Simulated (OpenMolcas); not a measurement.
# Ta²⁺ among point charges: CASSCF and CASPT2 levels and susceptibility, part 2 of 2

How does a field of 8 point charges split the states of Ta²⁺, and what χT follows?

OpenMolcas 26.06; ANO-RCC-VDZP, DKH2, active space 3 electrons in 5 orbitals (5d), orbitals: per spin and parity. Surroundings: 8 point charges of -1.2 e arranged as a cube (Oh), 2.39 Å from the ion.

## 6. CASPT2: IPEA 0.25, imaginary shift 0.1 (closed shells correlated: 4f 5s 5p)

The input, a.inp:

```
>>> COPY JOB001 $Project.JobIph
&CASPT2
Multistate=10 1 2 3 4 5 6 7 8 9 10
NoMult
Frozen=14 9
IPEA=0.25
Imaginary=0.1
MaxIter=60
WThr=0.0 0.3 0.05
PrWF=0.5
NoMix
>>> COPY JOB002 $Project.JobIph
&CASPT2
Multistate=40 1 2 3 4 5 6 7 8 9 10 11 12 13 14 15 16 17 18 19 20 21 22
23 24 25 26 27 28 29 30 31 32 33 34 35 36 37 38 39 40
NoMult
Frozen=14 9
IPEA=0.25
Imaginary=0.1
MaxIter=60
WThr=0.0 0.3 0.05
PrWF=0.5
NoMix
```

Output:

```text
Orbital specifications:
      -----------------------

      Symmetry species                           1   2
                                                ag  au
      Frozen orbitals                           14   9
      Inactive orbitals                          1  10
      Active orbitals                            5   0
      Secondary orbitals                        16  13
      Deleted orbitals                           0   0
      Number of basis functions                 36  32
Type of calculation                        SS-CASPT2
      Fock operator                              state-specific
      IPEA shift                                 0.25
      Real shift                                 0.00
      Imaginary shift                            0.10
      The input orbitals will be transformed to quasi-canonical
Reference energy:      -15593.4393975507
      E2 (Non-variational):      -0.8711140586
      Shift correction:          -0.0001641612
      E2 (Variational):          -0.8712782198
      Total energy:          -15594.3106757706
      Residual norm:              0.0000001869
      Reference weight:           0.90966
      Contributions to the CASPT2 correlation energy
      Active & Virtual Only:         -0.0085927591
      One Inactive Excited:          -0.1027125200
      Two Inactive Excited:          -0.7598087795
Reference energy:      -15593.4393975507
      E2 (Non-variational):      -0.8710260725
      Shift correction:          -0.0001627214
      E2 (Variational):          -0.8711887939
      Total energy:          -15594.3105863445
      Residual norm:              0.0000001752
      Reference weight:           0.90974
      Contributions to the CASPT2 correlation energy
      Active & Virtual Only:         -0.0085385147
      One Inactive Excited:          -0.1026886587
      Two Inactive Excited:          -0.7597988991
::    CASPT2 Root  1     Total energy: -15594.31067577
::    CASPT2 Root  2     Total energy: -15594.31058634
::    CASPT2 Root  3     Total energy: -15594.31058640
::    CASPT2 Root  4     Total energy: -15594.27571319
::    CASPT2 Root  5     Total energy: -15594.27602248
::    CASPT2 Root  6     Total energy: -15594.27605692
::    CASPT2 Root  7     Total energy: -15594.24303548
::    CASPT2 Root  8     Total energy: -15594.24303508
::    CASPT2 Root  9     Total energy: -15594.24261849
::    CASPT2 Root 10     Total energy: -15594.23598203
Orbital specifications:
      -----------------------

      Symmetry species                           1   2
                                                ag  au
      Frozen orbitals                           14   9
      Inactive orbitals                          1  10
      Active orbitals                            5   0
      Secondary orbitals                        16  13
      Deleted orbitals                           0   0
      Number of basis functions                 36  32
Type of calculation                        SS-CASPT2
      Fock operator                              state-specific
      IPEA shift                                 0.25
      Real shift                                 0.00
      Imaginary shift                            0.10
      The input orbitals will be transformed to quasi-canonical
Reference energy:      -15593.4245852444
      E2 (Non-variational):      -0.8723162627
      Shift correction:          -0.0003023933
      E2 (Variational):          -0.8726186560
      Total energy:          -15594.2972039005
      Residual norm:              0.0000000840
      Reference weight:           0.90673
      Contributions to the CASPT2 correlation energy
      Active & Virtual Only:         -0.0127784460
      One Inactive Excited:          -0.0972540192
      Two Inactive Excited:          -0.7622837975
Reference energy:      -15593.4245852444
      E2 (Non-variational):      -0.8719397259
      Shift correction:          -0.0002017298
      E2 (Variational):          -0.8721414557
      Total energy:          -15594.2967267001
      Residual norm:              0.0000000651
      Reference weight:           0.90819
      Contributions to the CASPT2 correlation energy
      Active & Virtual Only:         -0.0123969646
      One Inactive Excited:          -0.0972589285
      Two Inactive Excited:          -0.7622838329
::    CASPT2 Root  1     Total energy: -15594.29720390
::    CASPT2 Root  2     Total energy: -15594.29672670
::    CASPT2 Root  3     Total energy: -15594.26470684
::    CASPT2 Root  4     Total energy: -15594.26473886
::    CASPT2 Root  5     Total energy: -15594.26455227
::    CASPT2 Root  6     Total energy: -15594.26471567
::    CASPT2 Root  7     Total energy: -15594.26497242
::    CASPT2 Root  8     Total energy: -15594.26499216
::    CASPT2 Root  9     Total energy: -15594.26304614
::    CASPT2 Root 10     Total energy: -15594.26304504
::    CASPT2 Root 11     Total energy: -15594.26280782
::    CASPT2 Root 12     Total energy: -15594.23572845
::    CASPT2 Root 13     Total energy: -15594.23219448
::    CASPT2 Root 14     Total energy: -15594.23199416
::    CASPT2 Root 15     Total energy: -15594.23209169
::    CASPT2 Root 16     Total energy: -15594.22245874
::    CASPT2 Root 17     Total energy: -15594.22284443
::    CASPT2 Root 18     Total energy: -15594.22245745
::    CASPT2 Root 19     Total energy: -15594.21933820
::    CASPT2 Root 20     Total energy: -15594.21901316
::    CASPT2 Root 21     Total energy: -15594.21139922
::    CASPT2 Root 22     Total energy: -15594.21189902
::    CASPT2 Root 23     Total energy: -15594.21189684
::    CASPT2 Root 24     Total energy: -15594.20380973
::    CASPT2 Root 25     Total energy: -15594.20382887
::    CASPT2 Root 26     Total energy: -15594.20290578
::    CASPT2 Root 27     Total energy: -15594.20208459
::    CASPT2 Root 28     Total energy: -15594.20185814
::    CASPT2 Root 29     Total energy: -15594.20216180
::    CASPT2 Root 30     Total energy: -15594.19395682
```

This run took 8.2 s in all on 1 thread, shared host.

SS-CASPT2: lowest energy less the reference's lowest, -0.8712 hartree; reference weights 0.881 to 0.911.

States without spin-orbit coupling:

```
state  degeneracy  E (cm-1)  free-ion L (%)
  4T1           3         0          F (95)
   2E           2      2996          G (46)
  4T2           3      7613         F (100)
  2T2           3     10035          G (64)
  2T1           3     10085          G (53)
  2T1           3     10458          P (63)
  4T1           3     14863          P (95)
  4A2           1     16380         F (100)
  2A1           1     16436         G (100)
  2T2           3     17234          H (58)
  2T1           3     19320          H (66)
   2E           2     20069          H (54)
  2T2           3     21703          D (73)
  2T1           3     23506          H (49)
  2T2           3     23831          F (84)
   2E           2     25586          G (53)
  2A2           1     27379         F (100)
  2T1           3     28955          F (55)
   2E           2     38834          D (98)
  2T2           3     40039          D (82)
```

With spin-orbit coupling:

```csv
E (cm-1),Degeneracy,Label,2S+1,g
0,4,Γ8,4,
1860,2,Γ7,4,1.59 1.59 1.59
3760,4,Γ8,4,
5490,2,Γ6,4,3.50 3.50 3.50
6470,4,Γ8,2,
8970,4,Γ8,4,
9400,2,Γ7,4,2.95 2.95 2.95
10550,2,Γ6,4,1.43 1.43 1.43
11640,2,Γ6,2,1.46 1.46 1.46
11680,4,Γ8,4,
12750,4,Γ8,2,
13710,2,Γ7,2,2.05 2.05 2.05
13910,4,Γ8,2,
14280,2,Γ6,2,1.21 1.21 1.21
16060,4,Γ8,2,
17810,2,Γ6,4,2.43 2.43 2.43
18690,2,Γ7,4,2.36 2.36 2.36
18780,4,Γ8,4,
19390,4,Γ8,4,
19860,4,Γ8,4,
20400,2,Γ6,2,1.63 1.63 1.63
22130,4,Γ8,2,
22170,2,Γ7,2,2.67 2.67 2.67
23000,2,Γ6,2,2.43 2.43 2.43
```

Powder χT (cm³ K/mol): 0.18 at 2 K, 0.18 at 5 K, 0.19 at 10 K, 0.19 at 20 K, 0.20 at 50 K, 0.21 at 100 K, 0.23 at 150 K, 0.24 at 200 K, 0.25 at 250 K, 0.27 at 300 K.

A ligand-field fit to the states below 45000 cm-1 gives 10Dq = -8587 cm-1, B = 508 cm-1 and C = 2292 cm-1 (C/B = 4.51), with a deviation of 619 cm-1.

## 7. The methods side by side

A. CASSCF
B. SS-CASPT2, IPEA 0.25, imaginary shift 0.1 (closed shells correlated: 4f 5s 5p)

```csv
method,ground state,first state of that spin (cm-1),first gap with spin-orbit (cm-1),χT at 300 K
A,4T1,4T2 7596,1790.2,0.27
B,4T1,4T2 7613,1860.9,0.27
```

## 8. Outcome

The summary covers parts 1 to 2.

| quantity | value |
| --- | --- |
| method | SS-CASPT2, IPEA 0.25, imaginary shift 0.1 (closed shells correlated: 4f 5s 5p) |
| spin-free ground state | 4T1, 3-fold in its orbital part |
| first state of the same spin within the active space | 4T2 at 7610 cm⁻¹ |
| lowest level | 4-fold Γ8 |
| next level | 1860.9 cm⁻¹ |
| χT at 300 K | 0.27 cm³ K/mol |
| effective moment at 300 K | 1.47 μB |

Cost by method:

| method | time of its own steps | time with the reference |
| --- | --- | --- |
| A. CASSCF | 12 s | 12 s |
| B. SS-CASPT2, IPEA 0.25, imaginary shift 0.1, +4f 5s 5p | 8.2 s | 20 s |

Times are of one thread on a shared host.

In words: The spin-free ground state (4T1) comes to 95 % from free-ion F terms and keeps the highest spin of the shell. χT at 300 K is 0.27, against 1.88 cm³ K/mol for the spin alone, so spin-orbit coupling lowers it. A ligand-field fit to the states below 45000 cm-1 gives 10Dq = -8587 cm-1, B = 508 cm-1 and C = 2292 cm-1 (C/B = 4.51), with a deviation of 619 cm-1. CASPT2 does not keep the components of a term degenerate, and the means are used. The field of point charges can differ much from that of real complexes. Point charges carry no covalency, so the field is a model and not that of real ligands.
